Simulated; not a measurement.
**CsFe2As2 (I4/mmm): from the first guess to the electronic structure**

What volume does CsFe2As2 (I4/mmm) take, and is it a metal or an insulator at this level? The pressure is brought towards zero step by step, and the electronic structure follows.

Method: DFT PBE, scalar-relativistic, plane waves, PAW.

Spin polarisation is switched off on purpose; where the compound carries moments, volume, stiffness and gap are then not the real material's.

**Experimental background.**

CsFe₂As₂: measured structure, electronic states and superconductivity

Q: Which phase is meant, and how long is its c axis?
A: The phase is the tetragonal ThCr₂Si₂-type structure, space group I4/mmm. X-ray diffraction from the (00l) reflections of a self-flux-grown single crystal gives c = 15.13 Å [2]. An earlier experimental value, quoted in [3], is 15.0997 Å, shorter by about 0.03 Å.

Q: What does photoemission show close to the Fermi level?
A: On self-flux crystals cleaved in situ and measured at 7 K, a van Hove singularity lies 10 meV below the Fermi level at both kz = 0 and kz = π [1]. The energy resolution was 8–30 meV [1], so the singularity's distance from the Fermi level is less certain than its nearness. The top of the dz² band is found 25 meV below the Fermi level, and the band's peak positions at Γ and Z differ by 97 meV [1]. Averaging over kz may affect both dz² values.

Q: How large are the Fermi surface sheets?
A: Photoemission at 25 K gives hole-like sheets covering about 6 % (α), 22 % (β), 7 % (γ) and 12 % (ε) of the two-iron Brillouin zone [3]. The α, β and γ sheets surround the zone centre, while ε denotes four small pockets near the corners. Together they cover about 47 %, close to the 50 % expected from the nominal hole count [3].

Q: What do specific heat and resistivity give for the normal state?
A: A fit between 1.9 and 10 K gives an electronic coefficient of 184 mJ mol⁻¹ K⁻² and a Debye temperature of 275 K [2]. Extrapolating C/T to zero temperature in another undoped crystal gives 180 mJ mol⁻¹ K⁻² [5]. These coefficients include many-body mass enhancement, so an uncorrelated band calculation should fall below them. The resistivity at 300 K is 590 μΩ cm in a crystal with a residual resistance ratio of 413 [4].

Q: At what temperature does it become superconducting?
A: Resistance reaches zero at 1.8 K in one single crystal [2] and at 2.11 K in another [4]. Transition temperatures of 1.8 K [3] and 2.15 K [4] are also reported for single crystals, and 2.6 K for an earlier polycrystalline sample, quoted in [2]. The two zero-resistance values share a criterion, so their difference does not come from the definition; the residual resistance ratio was 88 in the crystal with the lower value [2] and 413 in the other [4].

Sources

[1] "Van Hove singularities, chemical pressure and phonons: an angle-resolved photoemission study of KFe$_2$As$_2$ and CsFe$_2$As$_2$" (2018, arXiv:1807.00193)
[2] "Calorimetric study in single crystal of CsFe$_2$As$_2$" (2013, arXiv:1302.5612)
[3] "Electronic structure in one-Fe Brillouin zone of iron-pnictide superconductor CsFe$_2$As$_2$" (2014, arXiv:1409.2300)
[4] "Possible superconducting fluctuation and pseudogap state above $T_c$ in CsFe$_2$As$_2$" (2016, arXiv:1604.07159)
[5] "Paradigm for finding d-electron heavy fermions: the case of Cr-doped CsFe$_2$As$_2$" (2023, arXiv:2312.06511)

The values used for the comparison:

From “Quantum criticality in AFe2As2 with A = K, Rb, and Cs suppresses superconductivity”, 2015, arxiv:1510.01857, for a bulk crystal of CsFe2As2 at 300 K: lattice constant a 3.902 ± 0.002 Å; lattice constant c 15.14 ± 0.02 Å.

The runs below are set against these values where they give the same quantity.

**1. The structure to begin with**

The structure is tetragonal, space group I4/mmm (No. 139). The conventional cell has a = 3.902 Å, b = 3.902 Å, c = 15.140 Å, α = 90.00°, β = 90.00°, γ = 90.00°. Cs (site symmetry 4/mmm) is surrounded by 8 As at 3.71 Å and 4 Cs at 3.90 Å and 8 Fe at 4.26 Å. Fe (site symmetry -4m2) has 4 As at 2.35 Å as nearest neighbours. Around As (site symmetry 4mm) lie 4 Fe at 2.35 Å.

As a file:

```xyz
5
Lattice="-1.9510 1.9510 7.5700 1.9510 -1.9510 7.5700 1.9510 1.9510 -7.5700" Properties=species:S:1:pos:R:3 pbc="T T T"
Cs    0.0000    0.0000    0.0000
Fe    0.0000    1.9510    3.7850
Fe    1.9510    0.0000    3.7850
As    0.0000    0.0000    5.0871
As    0.0000    0.0000   10.0529
```

**2. Relaxing cell and atoms**

input.yaml reads:

```yaml
crystal:
  lattice:
    - [-1.951, 1.951, 7.57]
    - [1.951, -1.951, 7.57]
    - [1.951, 1.951, -7.57]
  atoms:
    - { symbol: Cs, position: [0.0, 0.0, 0.0] }
    - { symbol: Fe, position: [0.75, 0.25, 0.5] }
    - { symbol: Fe, position: [0.25, 0.75, 0.5] }
    - { symbol: As, position: [0.33600659, 0.33600659, 0.0] }
    - { symbol: As, position: [0.66399341, 0.66399341, 0.0] }
basis:
  ecutwfc: 420
  ecutrho_ratio: 4
kpoints:
  mp_grid: { grid: [14, 14, 14] }
hamiltonian:
  xc: pbe
scf:
  occupations: { method: gaussian, width: 0.05 }
output:
  forces: true
  stress: true
  eigenvalues: true
relax:
  f_tol: 0.01
  max_steps: 60
  cell: { stress_tol: 0.04 }
```

Command:

```console
$ dft run input.yaml --threads 1 --pin off --max-ram 2560MiB --backend cpu --events-out ev --progress --plain --runs-dir out
```

What it wrote, cut to the lines that bear on the results:

```text
Warning: RAYON_NUM_THREADS=1 ignored (pool sized by the plan → 1); use --threads N
[...]
Pseudopotentials: kind: paw
Pseudopotential: Cs, paw, valence charge 9, recommended cutoff 420 eV (normal), Cs.paw
Pseudopotential: Fe, paw, valence charge 16, recommended cutoff 420 eV (normal), Fe.paw
Pseudopotential: As, paw, valence charge 15, recommended cutoff 420 eV (normal), As.paw
Functional definition: PBE
[...]
Crystal: 5 atoms, lattice volume = 115.258 Å³
Basis set: ecut = 420 eV, 2293 PW (Γ), FFT grids on a1+a3, a2+a3, a3, exchange–correlation on 54×54×108 points (8 copies of the dense FFT grid, shifted against one another)
Bands: 43, of which v1, the nominal top of the filled ones, is band 36 counted from 1 (35 counted from 0)
Symmetry: 16 space group operations
Space group: I4/mmm (ITA 139), of the structure as read, at distance tolerance 4.9e-5 Å
k-points: 244 of 2744
[...]
SCF iter   1: F=—  HF=-24345.264977 eV  |F-HF|=—  |Δ(HF+E_count)|=         —  Δρ=8.26e-3  dr2=1.02e-1  ethr=1.77e-3  ⟨swp⟩=6.6  Hψ=39554  notcnv=0  defer=2
[...]
relax step   1: F+E_penalty+E_count = -24345.25801363 eV  Δ(F+E_penalty+E_count) = +0.000e0 eV  max|allowed force component| = 3.416e-1 eV/Å  Δτ_max = 0.0000 Å  P = -2.335 GPa  Ω = 115.258 Å³  (7 SCF iters, dr2 threshold 1.00e-7 eV, accepted)
[...]
SCF converged after 7 iterations
Free energy (F): -24345.290519 eV
[...]
E sigma→0 (E₀):  -24345.286788 eV
Entropy (-TS):   -0.007461 eV (-1.492 meV/atom)
Fermi energy:    10.364651 eV
[...]
--- Forces (eV/Å), atoms counted from 1 ---
  atom   1  Cs    -0.00000000     0.00000000     0.00000000
  atom   2  Fe     0.00000000    -0.00000000     0.00000000
  atom   3  Fe    -0.00000000    -0.00000000    -0.00000000
  atom   4  As     0.00000000     0.00000000    -0.00174448
  atom   5  As    -0.00000000    -0.00000000     0.00174448
[...]
--- Stress (GPa, compression-positive) ---
        0.003947      -0.000000       0.000000
       -0.000000       0.003947      -0.000000
        0.000000       0.000000      -0.009709
  P = ⅓ Tr σ = -0.0006 GPa (-0.006 kbar)
--- Band table (eV; the first three rows and the last of 244) ---
[...]
--- Relaxed structure (5 steps of the walk, 5 accepted, 1 SCFs on fresh bases) ---
  F+E_penalty+E_count = -24345.29051871 eV   max|allowed force component| = 1.744e-3 eV/Å   (the final SCF, on the basis selected at the relaxed cell)
  cell:  # Å, volume = 111.2313 Å³
    - [-1.9085200293566793, 1.9085200293566793, 7.634374593580591]
    - [1.9085200293566793, -1.9085200293566793, 7.634374593580591]
    - [1.9085200293566793, 1.9085200293566793, -7.634374593580591]
  atoms:
    - { symbol: Cs, position: [-1.7186824398713415e-20, -1.7186824398713363e-20, 4.380478794576299e-35] }
    - { symbol: Fe, position: [0.75, 0.25000000000000006, 0.5] }
    - { symbol: Fe, position: [0.25000000000000006, 0.75, 0.5] }
    - { symbol: As, position: [0.33697965006975333, 0.33697965006975333, 1.2910515712876912e-34] }
    - { symbol: As, position: [0.6630203499302468, 0.6630203499302468, 8.460402548018094e-35] }
```

It took 5 min on 1 thread of Intel Xeon Platinum 8488C (Sapphire Rapids), shared host; peak memory 1.1 GiB.

Step by step:

| step | energy from step 1 (meV/atom) | largest force component (eV/Å) | pressure (GPa) | volume (Å³/atom) |
| --- | --- | --- | --- | --- |
| 1 | 0.0 | 0.342 | -2.34 | 23.052 |
| 2 | -5.5 | 0.087 | -0.78 | 22.562 |
| 3 | -6.5 | 0.040 | 0.14 | 22.258 |
| 4 | -6.6 | 0.022 | 0.09 | 22.243 |
| 5 | -6.6 | 0.002 | 0.00 | 22.246 |
| 6 | -6.5 | 0.002 | 0.00 | 22.246 |

Step 1 is the start. Step 6 repeats the geometry before it on a plane-wave basis chosen anew for the final cell, which shifts the energy by +0.1 meV/atom. The run keeps the 16 symmetry operations that it found, so it can't reach a distortion that breaks them.

In short: volume 22.246 Å³/atom, pressure 0.00 GPa, no gap.

**3. The cell, before and after**

How the cell compares, before and after:

| cell as typed | before | after | change |
| --- | --- | --- | --- |
| a (Å) | 8.057 | 8.097 | +0.5 % |
| b (Å) | 8.057 | 8.097 | +0.5 % |
| c (Å) | 8.057 | 8.097 | +0.5 % |
| α (°) | 151.97 | 152.73 | +0.76° |
| β (°) | 151.97 | 152.73 | +0.76° |
| γ (°) | 40.05 | 38.94 | -1.11° |
| volume (Å³/atom) | 23.052 | 22.246 | -3.5 % |
| shortest distance (Å) | 2.346 | 2.325 | -0.9 % |
| space group | I4/mmm | I4/mmm | same |

(Continued in part 2 of 2.)
